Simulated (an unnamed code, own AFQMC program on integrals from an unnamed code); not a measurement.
**AlGeH (triplet): quantum Monte Carlo beside coupled cluster at angle Al2–Ge1–H3 = 180.0°, cc-pVDZ**

How near does AFQMC come to the top of the ladder for AlGeH (triplet)?

Program: unnamed code, Gaussian basis, and an in-house AFQMC program on its integrals; all values are calculated. Level of theory: cc-pVDZ, frozen cores. These are calculated values, not measurements.

Plan: PBE (unrestricted); r2SCAN (unrestricted); PBE0 (unrestricted); B3LYP (unrestricted); wB97M-V (unrestricted); B2PLYP (unrestricted); CCSD(T) on ROHF; CCSDT(Q) on ROHF; Phaseless AFQMC, CISD trial on ROHF; Phaseless AFQMC, single-determinant trial on ROHF; Free-projection AFQMC, first-order trial on ROHF; CCSD(T) on UHF; CCSDT(Q) on UHF; Phaseless AFQMC, CISD trial on UHF; Phaseless AFQMC, single-determinant trial on UHF; Free-projection AFQMC, CISD trial on UHF; Free-projection AFQMC, first-order trial on UHF.

4 further runs of the same task are left out: 4 that didn't finish.

**1. The system**

The geometry derives from a PBE0/def2-TZVP stationary point (not a proven minimum). One angle is set to the value named; bond lengths are kept. No spin-orbit coupling is included. The filled d shell of Ge may be among the frozen orbitals whatever the setting's name suggests; the logs give the count.

3 atoms, charge 0, spin multiplicity 3.

Atoms are counted from 1 here; the program's logs count them from 0.

Bond lengths: Ge1–Al2 2.449 Å, Ge1–H3 1.690 Å. Angles: Al2–Ge1–H3 180.0°.

As a file:

```xyz
3
AlGeH
Ge    0.0000    0.0000    0.2531
Al    0.0000    0.0000   -2.1956
H     0.0000    0.0000    1.9426
```

**2. PBE (unrestricted)**

The input, in.yaml:

```yaml
crystal:
  periodic: [false, false, false]
  atoms:
    - {symbol: Ge, position_ang: [0.000000, 0.000000, 0.253068]}
    - {symbol: Al, position_ang: [0.000000, 0.000000, -2.195645]}
    - {symbol: H, position_ang: [0.000000, 0.000000, 1.942577]}
basis:
  gaussian: {orbitals: cc-pVDZ}
magnetization: {spin_polarized: true, initial_magnetization: 2}
hamiltonian: {xc: {name: PBE}}
output: {orbitals: {seedname: orbitals}}
```

Command:

```
dft run in.yaml --threads 1 --pin off --events-out ev --progress --plain --max-ram 1382MiB
```

The program printed:

```text
Functional definition: PBE
  name "PBE"
  cite "Perdew, Burke & Ernzerhof, Phys. Rev. Lett. 77, 3865 (1996) doi:10.1103/PhysRevLett.77.3865"
  parent pbe
  parameter kappa = 0.804
  parameter beta = 0.06672455060314922
  exchange = pbe_x(kappa = kappa, mu = beta*pi^2/3)
  correlation = pbe_c(beta = beta)
553 factors; integrals over basis functions are off by at most 1.2e-3 eV
mean field evaluation 1: about -63115.5962 eV, gradient 7.1e0 eV
mean field evaluation 2: about -63113.6895 eV, gradient 1.3e1 eV
mean field evaluation 4: about -63116.1792 eV, gradient 4.0e-1 eV
mean field evaluation 8: about -63116.1806 eV, gradient 1.7e-2 eV
mean field evaluation 16: about -63113.7712 eV, gradient 6.1e0 eV
mean field -63116.18056513 eV, -2319.4768540846 hartree, gradient 4.9e-5 eV, S^2 2.008625; 3 other end points of the search recorded, 0 dependent functions left out
reference -63116.18059586 eV, -2319.4768552140 hartree; 24, 22 occupied and 26, 28 virtual orbitals, 553 factors
Total energy: -63116.18059586 eV, -2319.4768552140 hartree
```

Run time: 1.9 s. Hardware: 1 thread of Intel Xeon Platinum 8488C (Sapphire Rapids), shared host.

From the report: ⟨S²⟩ of the determinant 2.009 (pure triplet: 2.00).

**3. r2SCAN (unrestricted)**

in.yaml, as its differences from that of step 2:

```diff
@@ -9,3 +9,2 @@
 magnetization: {spin_polarized: true, initial_magnetization: 2}
-hamiltonian: {xc: {name: PBE}}
-output: {orbitals: {seedname: orbitals}}
+hamiltonian: {xc: {name: r2SCAN}}
```

Same command.

The program printed:

```text
Functional definition: r2SCAN
  name "r2SCAN"
  cite "Furness, Kaplan, Ning, Perdew & Sun, J. Phys. Chem. Lett. 11, 8208 (2020) doi:10.1021/acs.jpclett.0c02405"
  cite "Furness, Kaplan, Ning, Perdew & Sun, J. Phys. Chem. Lett. 11, 9248 (2020) doi:10.1021/acs.jpclett.0c03077"
  parent r2scan
  parameter k0 = 0.174
  parameter k1 = 0.065
  parameter a1 = 4.9479
  exchange = r2scan_x(k0 = k0, k1 = k1, a1 = a1)
  correlation = r2scan_c
553 factors; integrals over basis functions are off by at most 1.2e-3 eV
mean field evaluation 1: about -63126.7696 eV, gradient 6.3e0 eV
mean field evaluation 2: about -63125.6500 eV, gradient 1.1e1 eV
mean field evaluation 4: about -63127.2745 eV, gradient 3.5e-1 eV
mean field evaluation 8: about -63127.2774 eV, gradient 2.3e-2 eV
mean field evaluation 16: about -63127.2774 eV, gradient 3.1e-5 eV
mean field -63127.27740417 eV, -2319.8846553978 hartree, gradient 3.1e-5 eV, S^2 2.020426; 1 other end points of the search recorded, 0 dependent functions left out
reference -63127.27741605 eV, -2319.8846558344 hartree; 24, 22 occupied and 26, 28 virtual orbitals, 553 factors
Total energy: -63127.27741605 eV, -2319.8846558344 hartree
```

Run time: 2.4 s. Hardware: 1 thread of Intel Xeon Platinum 8488C (Sapphire Rapids), shared host.

From the report: ⟨S²⟩ of the determinant 2.020 (pure triplet: 2.00).

**4. PBE0 (unrestricted)**

in.yaml, as its differences from that of step 3:

```diff
@@ -9,2 +9,3 @@
 magnetization: {spin_polarized: true, initial_magnetization: 2}
-hamiltonian: {xc: {name: r2SCAN}}
+hamiltonian: {xc: {name: PBE0}}
+output: {orbitals: {seedname: orbitals}}
```

Same command.

The program printed:

```text
Functional definition: PBE0
  name "PBE0"
  cite "Adamo & Barone, J. Chem. Phys. 110, 6158 (1999) doi:10.1063/1.478522"
  cite "Perdew, Burke & Ernzerhof, Phys. Rev. Lett. 77, 3865 (1996) doi:10.1103/PhysRevLett.77.3865"
  parent pbe
  parameter a = 0.25
  parameter kappa = 0.804
  parameter beta = 0.06672455060314922
  exchange = (1 - a)*pbe_x(kappa = kappa, mu = beta*pi^2/3) + a*exact_x
  correlation = pbe_c(beta = beta)
553 factors; integrals over basis functions are off by at most 1.2e-3 eV
mean field evaluation 1: about -63117.7748 eV, gradient 5.4e0 eV
mean field evaluation 2: about -63117.6277 eV, gradient 6.4e0 eV
mean field evaluation 4: about -63118.1704 eV, gradient 2.1e-1 eV
mean field evaluation 8: about -63118.1829 eV, gradient 2.9e-2 eV
mean field evaluation 16: about -63118.1829 eV, gradient 1.9e-5 eV
mean field -63118.18292524 eV, -2319.5504394617 hartree, gradient 2.0e-5 eV, S^2 2.011979; 0 other end points of the search recorded, 0 dependent functions left out
reference -63118.18294816 eV, -2319.5504403039 hartree; 24, 22 occupied and 26, 28 virtual orbitals, 553 factors
Total energy: -63118.18294816 eV, -2319.5504403039 hartree
```

Run time: 1.5 s. Hardware: 1 thread of Intel Xeon Platinum 8488C (Sapphire Rapids), shared host.

From the report: ⟨S²⟩ of the determinant 2.012 (pure triplet: 2.00).

**5. B3LYP (unrestricted)**

in.yaml, as its differences from that of step 4:

```diff
@@ -9,3 +9,2 @@
 magnetization: {spin_polarized: true, initial_magnetization: 2}
-hamiltonian: {xc: {name: PBE0}}
-output: {orbitals: {seedname: orbitals}}
+hamiltonian: {xc: {name: B3LYP}}
```

The command is unchanged.

The program printed (excerpt; [...] marks lines left out):

```text
Functional definition: B3LYP
  name "B3LYP"
  cite "Stephens, Devlin, Chabalowski & Frisch, J. Phys. Chem. 98, 11623 (1994) doi:10.1021/j100096a001"
  cite "Becke, Phys. Rev. A 38, 3098 (1988) doi:10.1103/PhysRevA.38.3098"
  cite "Lee, Yang & Parr, Phys. Rev. B 37, 785 (1988) doi:10.1103/PhysRevB.37.785"
  cite "Vosko, Wilk & Nusair, Can. J. Phys. 58, 1200 (1980) doi:10.1139/p80-159"
[...]
553 factors; integrals over basis functions are off by at most 1.2e-3 eV
[...]
mean field -63130.24111786 eV, -2319.9935698671 hartree, gradient 1.4e-5 eV, S^2 2.006464; 0 other end points of the search recorded, 0 dependent functions left out
reference -63130.24131182 eV, -2319.9935769950 hartree; 24, 22 occupied and 26, 28 virtual orbitals, 553 factors
Total energy: -63130.24131182 eV, -2319.9935769950 hartree
```

It took 1.5 s on 1 thread of Intel Xeon Platinum 8488C (Sapphire Rapids), shared host.

From the report: ⟨S²⟩ of the determinant 2.006 (pure triplet: 2.00).

**6. wB97M-V (unrestricted)**

in.yaml, as its differences from that of step 5:

```diff
@@ -9,2 +9,3 @@
 magnetization: {spin_polarized: true, initial_magnetization: 2}
-hamiltonian: {xc: {name: B3LYP}}
+hamiltonian: {xc: {name: wB97M-V}}
+output: {orbitals: {seedname: orbitals}}
```

Same command.

The program printed (excerpt; [...] marks lines left out):

```text
Functional definition: wB97M-V
  name "wB97M-V"
  cite "Mardirossian & Head-Gordon, J. Chem. Phys. 144, 214110 (2016) doi:10.1063/1.4952647"
  cite "Becke, J. Chem. Phys. 107, 8554 (1997) doi:10.1063/1.475007"
  cite "Vydrov & Van Voorhis, J. Chem. Phys. 133, 244103 (2010) doi:10.1063/1.3521275"
  # Of w^i u^j: cxij and so on, Table III.
[...]
  gx(w, u) = 1 - cx + cx01*u + cx10*w
  gss(w, u) = css00 + css04*u^4 + css10*w + css20*w^2 + css43*w^4*u^3
  gos(w, u) = cos00 + cos10*w + (cos20 + cos21*u)*w^2 + (cos60 + cos61*u)*w^6
[...]
      + integral(e_c_pw_mod_opposite_spin*gos(b97_w_opposite, b97_u_opposite)) + vv10(b, c)
553 factors; integrals over basis functions are off by at most 1.2e-3 eV
165 factors; integrals over basis functions are off by at most 1.4e-5 eV
[...]
mean field -63124.79024872 eV, -2319.7932541207 hartree, gradient 8.6e-5 eV, S^2 2.005297; 0 other end points of the search recorded, 0 dependent functions left out
reference -63124.79028124 eV, -2319.7932553159 hartree; 24, 22 occupied and 26, 28 virtual orbitals, 553 factors
Total energy: -63124.79028124 eV, -2319.7932553159 hartree
```

Run time: 5.5 s. Hardware: 1 thread of Intel Xeon Platinum 8488C (Sapphire Rapids), shared host.

From the report: ⟨S²⟩ of the determinant 2.005 (pure triplet: 2.00).

**7. B2PLYP (unrestricted)**

in.yaml, as its differences from that of step 6:

```diff
@@ -9,3 +9,3 @@
 magnetization: {spin_polarized: true, initial_magnetization: 2}
-hamiltonian: {xc: {name: wB97M-V}}
-output: {orbitals: {seedname: orbitals}}
+hamiltonian: {xc: {name: B2PLYP}}
+correlation: {electrons: outside_noble_gas}
```

The command is unchanged.

The program printed (excerpt; [...] marks lines left out):

```text
Functional definition: B2PLYP
  name "B2PLYP"
  cite "Grimme, J. Chem. Phys. 124, 034108 (2006) doi:10.1063/1.2148954"
  cite "Becke, Phys. Rev. A 38, 3098 (1988) doi:10.1103/PhysRevA.38.3098"
  cite "Lee, Yang & Parr, Phys. Rev. B 37, 785 (1988) doi:10.1103/PhysRevB.37.785"
[...]
553 factors; integrals over basis functions are off by at most 1.2e-3 eV
[...]
mean field -63112.60937306 eV, -2319.3456151969 hartree, gradient 1.3e-6 eV, S^2 2.014148; 2 other end points of the search recorded, 0 dependent functions left out
19 core orbitals not correlated: weight in the atoms' cores, before any rotation towards them, 0.999 or more for the frozen orbitals, at most 0.000 for the correlated occupied ones
reference -63112.60949584 eV, -2319.3456197089 hartree; 5, 3 occupied and 26, 28 virtual orbitals, 553 factors
second order -3.98038056 eV of doubles, -0.00000000 eV of singles
Total energy: -63113.68419859 eV, -2319.3851143066 hartree
```

Wall time 1.8 s (1 thread of Intel Xeon Platinum 8488C (Sapphire Rapids), shared host).

From the report: ⟨S²⟩ of the determinant 2.014 (pure triplet: 2.00).

**8. CCSD(T) on ROHF**

in.yaml, as its differences from that of step 7:

```diff
@@ -8,4 +8,3 @@
   gaussian: {orbitals: cc-pVDZ}
-magnetization: {spin_polarized: true, initial_magnetization: 2}
-hamiltonian: {xc: {name: B2PLYP}}
-correlation: {electrons: outside_noble_gas}
+magnetization: {spin_polarized: false, initial_magnetization: 2}
+correlation: {method: ccsd_t, electrons: outside_noble_gas, hamiltonian_folder: ham}
```

The command is unchanged.

The program printed (excerpt; [...] marks lines left out):

```text
Functional definition: HF
  name "HF"
  cite "Fock, Z. Phys. 61, 126 (1930) doi:10.1007/BF01340294"
  parent pbe
[...]
553 factors; integrals over basis functions are off by at most 1.2e-3 eV
[...]
mean field -63069.84139976 eV, -2317.7739211673 hartree, gradient 1.9e-6 eV, S^2 2.000000; 2 other end points of the search recorded, 0 dependent functions left out
determinant -63069.84139976 eV, -2317.7739211673 hartree, with singles and doubles -63073.84250566 eV, -2317.9209590972 hartree
determinant -63067.56583786 eV, -2317.6902958099 hartree, with singles and doubles -63071.86210594 eV, -2317.8481807496 hartree
determinant -63066.97234703 eV, -2317.6684854242 hartree, with singles and doubles -63070.95998347 eV, -2317.8150283604 hartree
19 core orbitals not correlated: weight in the atoms' cores, before any rotation towards them, 0.999 or more for the frozen orbitals, at most 0.000 for the correlated occupied ones
reference -63069.84139976 eV, -2317.7739211673 hartree; 5, 3 occupied and 26, 28 virtual orbitals, 553 factors
second order -3.05765784 eV of doubles, -0.06773947 eV of singles
cycle   1  -4.00083747 eV  change    2.7e-4 eV  update   8.0e-4
[...]
cycle   7  -4.00076420 eV  change   -1.4e-6 eV  update   1.7e-6
perturbative correction -0.15151331 eV, -0.0055680115 hartree
Total energy: -63073.99367727 eV, -2317.9265145513 hartree
```

Run time: 1.9 s. Hardware: 1 thread of Intel Xeon Platinum 8488C (Sapphire Rapids), shared host.

From the report: correlation -4.1523 eV; T1 0.028; largest double amplitude 0.08.

This run also writes the integrals to the folder ham.

**9. CCSDT(Q) on ROHF**

in.yaml, as its differences from that of step 8:

```diff
@@ -9,2 +9,2 @@
 magnetization: {spin_polarized: false, initial_magnetization: 2}
-correlation: {method: ccsd_t, electrons: outside_noble_gas, hamiltonian_folder: ham}
+correlation: {method: ccsdt_q, electrons: outside_noble_gas}
```

The command is unchanged.

The program printed (excerpt; [...] marks lines left out):

```text
Functional definition: HF
  name "HF"
  cite "Fock, Z. Phys. 61, 126 (1930) doi:10.1007/BF01340294"
  parent pbe
[...]
939 factors; integrals over basis functions are off by at most 2.6e-7 eV
[...]
mean field -63069.84143828 eV, -2317.7739225829 hartree, gradient 1.9e-6 eV, S^2 2.000000; 1 other end points of the search recorded, 0 dependent functions left out
[...]
determinant -63069.84143828 eV, -2317.7739225829 hartree, with singles and doubles -63073.84255012 eV, -2317.9209607307 hartree
determinant -63067.56588340 eV, -2317.6902974835 hartree, with singles and doubles -63071.86214205 eV, -2317.8481820768 hartree
19 core orbitals not correlated: weight in the atoms' cores, before any rotation towards them, 0.999 or more for the frozen orbitals, at most 0.000 for the correlated occupied ones
reference -63069.84143828 eV, -2317.7739225829 hartree; 5, 3 occupied and 26, 28 virtual orbitals, 939 factors
second order -3.05768082 eV of doubles, -0.06773879 eV of singles
cycle   1  -3.72373329 eV  change   -6.0e-1 eV  update   9.1e-2
[...]
cycle  17  -4.19326496 eV  change    7.4e-7 eV  update   8.8e-7
perturbative correction -0.00916793 eV, -0.0003369151 hartree
Total energy: -63074.04387117 eV, -2317.9283591428 hartree
```

Run time: 6.5 s. Hardware: 1 thread of Intel Xeon Platinum 8488C (Sapphire Rapids), shared host.

From the report: correlation -4.2024 eV; T1 0.030; largest double amplitude 0.09.

**10. Phaseless AFQMC, CISD trial on ROHF**

It reads the integrals that the CCSD(T) run on this determinant wrote.

Command:

```
afqmc ham --method phaseless --trial cisd --walkers 60 --populations 1 --least-time 40 --time-step 0.005 --steps-per-block 50 --equilibration-blocks 28 --max-blocks 300 --target-error 0.00034 --factor-cut 1e-05 --start spin_pure --seed 69 --release-times 0.24,0.51,0.99,1.62,2.4 --release-step 0.03 --release-every 4 --taylor-order 6
```

The program printed:

```text
orbitals 31  electrons 5 3  factors 226 of 553
reference energy -2317.77392117 Eh
CCSD correlation -0.14702524 Eh in 11 cycles, weight of the determinant in the CISD state 0.8618
energy of the start -2317.920944 Eh
 block  time / (1/Eh)  mean weight  energy / Eh
     1     0.250  0.9999  -2317.919384
     2     0.500  0.9989  -2317.919381
     3     0.750  1.0008  -2317.920606
     4     1.000  1.0008  -2317.921925
     5     1.250  0.9992  -2317.922209
     6     1.500  1.0003  -2317.924025
     7     1.750  1.0009  -2317.923205
     8     2.000  0.9992  -2317.925223
     9     2.250  1.0002  -2317.923978
    10     2.500  1.0005  -2317.927037
    13     3.250  0.9988  -2317.927092
    17     4.250  0.9984  -2317.929044
    21     5.250  1.0007  -2317.927283
    25     6.250  1.0001  -2317.926578
    29     7.250  1.0021  -2317.930342
    33     8.250  1.0014  -2317.932644
    37     9.250  0.9996  -2317.926989
    41    10.250  0.9997  -2317.928290
    45    11.250  0.9995  -2317.925256
    49    12.250  1.0004  -2317.925694
    53    13.250  1.0000  -2317.929882
    57    14.250  0.9986  -2317.927302
    61    15.250  1.0004  -2317.924499
    65    16.250  1.0004  -2317.926673
    69    17.250  1.0010  -2317.922007
    73    18.250  1.0011  -2317.924674
    77    19.250  1.0004  -2317.926880
    81    20.250  1.0002  -2317.921721
    85    21.250  0.9998  -2317.925532
    89    22.250  0.9985  -2317.928669
    93    23.250  1.0000  -2317.928125
    97    24.250  1.0011  -2317.926470
   101    25.250  0.9999  -2317.927788
   105    26.250  0.9994  -2317.927476
   109    27.250  1.0006  -2317.926077
   113    28.250  1.0013  -2317.926476
   117    29.250  1.0005  -2317.923415
   121    30.250  1.0002  -2317.925591
   125    31.250  1.0001  -2317.926303
   129    32.250  1.0011  -2317.933105
   133    33.250  0.9984  -2317.924296
   137    34.250  0.9996  -2317.926010
   141    35.250  1.0000  -2317.924928
   145    36.250  1.0001  -2317.931362
   149    37.250  0.9990  -2317.928015
   153    38.250  1.0016  -2317.925564
   157    39.250  1.0010  -2317.927698
   161    40.250  1.0003  -2317.928213
   165    41.250  1.0007  -2317.928731
   169    42.250  0.9996  -2317.925432
   173    43.250  1.0002  -2317.930071
   177    44.250  1.0007  -2317.929678
   181    45.250  0.9997  -2317.924399
   185    46.250  0.9982  -2317.927015
blocks merged  error / Eh  count
     1  0.000183  160
     2  0.000230  80
     4  0.000275  40
     8  0.000325  20
    16  0.000300  10
released: time / (1/Eh)  energy / Eh  error  mean overlap
  0.24  -2317.927033  0.000335  1.0006
  0.51  -2317.927328  0.000340  1.0000
  0.99  -2317.927764  0.000330  1.0001
  1.62  -2317.927816  0.000381  1.0010
  2.40  -2317.928254  0.000390  1.0086
energy -2317.926948 +/- 0.000325 Eh
```

Hardware: 1 thread of Intel Xeon Platinum 8488C (Sapphire Rapids), shared host.

Energy -63074.0055 ± 0.0089 eV. Caveats: constraint bias not in the error.

**11. Phaseless AFQMC, single-determinant trial on ROHF**

It reads the integrals that the CCSD(T) run on this determinant wrote.

Command:

```
afqmc ham --method phaseless --trial hf --walkers 120 --populations 1 --least-time 40 --time-step 0.005 --steps-per-block 20 --equilibration-blocks 112 --max-blocks 600 --target-error 0.00102 --factor-cut 1e-05 --start spin_pure --seed 7620 --taylor-order 6
```

The program printed:

```text
orbitals 31  electrons 5 3  factors 226 of 553
reference energy -2317.77392117 Eh
CCSD correlation -0.14702524 Eh in 11 cycles, weight of the determinant in the CISD state 0.8618
energy of the start -2317.773940 Eh
 block  time / (1/Eh)  mean weight  energy / Eh
     1     0.100  1.0002  -2317.790236
     2     0.200  1.0015  -2317.804272
     3     0.300  0.9998  -2317.819830
     4     0.400  1.0016  -2317.829159
     5     0.500  1.0008  -2317.840554
     6     0.600  1.0002  -2317.849048
     7     0.700  1.0010  -2317.858466
     8     0.800  1.0004  -2317.868031
     9     0.900  1.0001  -2317.871793
    10     1.000  0.9994  -2317.877032
    18     1.800  1.0006  -2317.909881
    35     3.500  1.0006  -2317.930922
    52     5.200  1.0006  -2317.923184
    69     6.900  0.9982  -2317.913157
    86     8.600  0.9994  -2317.917747
   103    10.300  1.0002  -2317.918423
   120    12.000  1.0000  -2317.918896
   137    13.700  1.0001  -2317.921752
   154    15.400  0.9990  -2317.920644
   171    17.100  1.0004  -2317.925800
   188    18.800  0.9998  -2317.935484
   205    20.500  0.9997  -2317.900418
   222    22.200  1.0005  -2317.916941
   239    23.900  0.9994  -2317.935788
   256    25.600  1.0014  -2317.933094
   273    27.300  1.0006  -2317.927858
   290    29.000  1.0000  -2317.916263
   307    30.700  0.9997  -2317.928073
   324    32.400  1.0000  -2317.927549
   341    34.100  0.9998  -2317.924068
   358    35.800  1.0001  -2317.922919
   375    37.500  1.0006  -2317.934329
   392    39.200  1.0013  -2317.921088
   409    40.900  0.9999  -2317.925580
   426    42.600  1.0001  -2317.940508
   443    44.300  0.9996  -2317.918637
   460    46.000  1.0014  -2317.915133
   477    47.700  0.9995  -2317.914397
   494    49.400  0.9996  -2317.923612
   511    51.100  1.0008  -2317.940410
   528    52.800  1.0001  -2317.931072
   545    54.500  1.0005  -2317.926179
   562    56.200  1.0009  -2317.928837
   579    57.900  0.9994  -2317.930574
   596    59.600  1.0008  -2317.928215
   613    61.300  1.0001  -2317.920628
   630    63.000  1.0003  -2317.940732
   647    64.700  1.0013  -2317.923889
   664    66.400  1.0014  -2317.923004
   681    68.100  1.0006  -2317.917713
   698    69.800  0.9995  -2317.933717
blocks merged  error / Eh  count
     1  0.000388  600
     2  0.000515  300
     4  0.000685  150
     8  0.000864  75
    16  0.001042  37
    32  0.001165  18
    64  0.000990  9
energy -2317.927254 +/- 0.001165 Eh
```

Hardware: 1 thread of Intel Xeon Platinum 8488C (Sapphire Rapids), shared host.

Energy -63074.0138 ± 0.0317 eV. Caveats: constraint bias not in the error.

**12. Free-projection AFQMC, first-order trial on ROHF (settings varied)**

It reads the integrals that the CCSD(T) run on this determinant wrote.

Command:

```
afqmc ham --method free --trial mp1 --walkers 100 --time-step 0.08 --max-blocks 30 --target-error 0.00068 --factor-cut 0.001 --seed 9314 --times 0.0,0.16,0.4,0.8,1.2 --taylor-order 6
```

The program printed:

```text
orbitals 31  electrons 5 3  factors 144 of 553
reference energy -2317.77392117 Eh
CCSD correlation -0.14701683 Eh in 11 cycles, weight of the determinant in the CISD state 0.8617
repeat  energy at the last time / Eh  error
    10  -2317.925883  0.000559
    20  -2317.925910  0.000420
    30  -2317.926045  0.000331
time / (1/Eh)  energy / Eh  error  mean overlap
  0.00  -2317.921023  0.000255  1.1072
  0.16  -2317.922100  0.000215  1.1115
  0.40  -2317.923743  0.000273  1.1037
  0.80  -2317.925292  0.000322  1.1023
  1.20  -2317.926045  0.000331  1.1090
energy -2317.926045 +/- 0.000331 Eh
```

Energy -63073.9809 ± 0.0090 eV. Caveats: remainder of the start not in the error.

(Continued in part 2 of 2.)
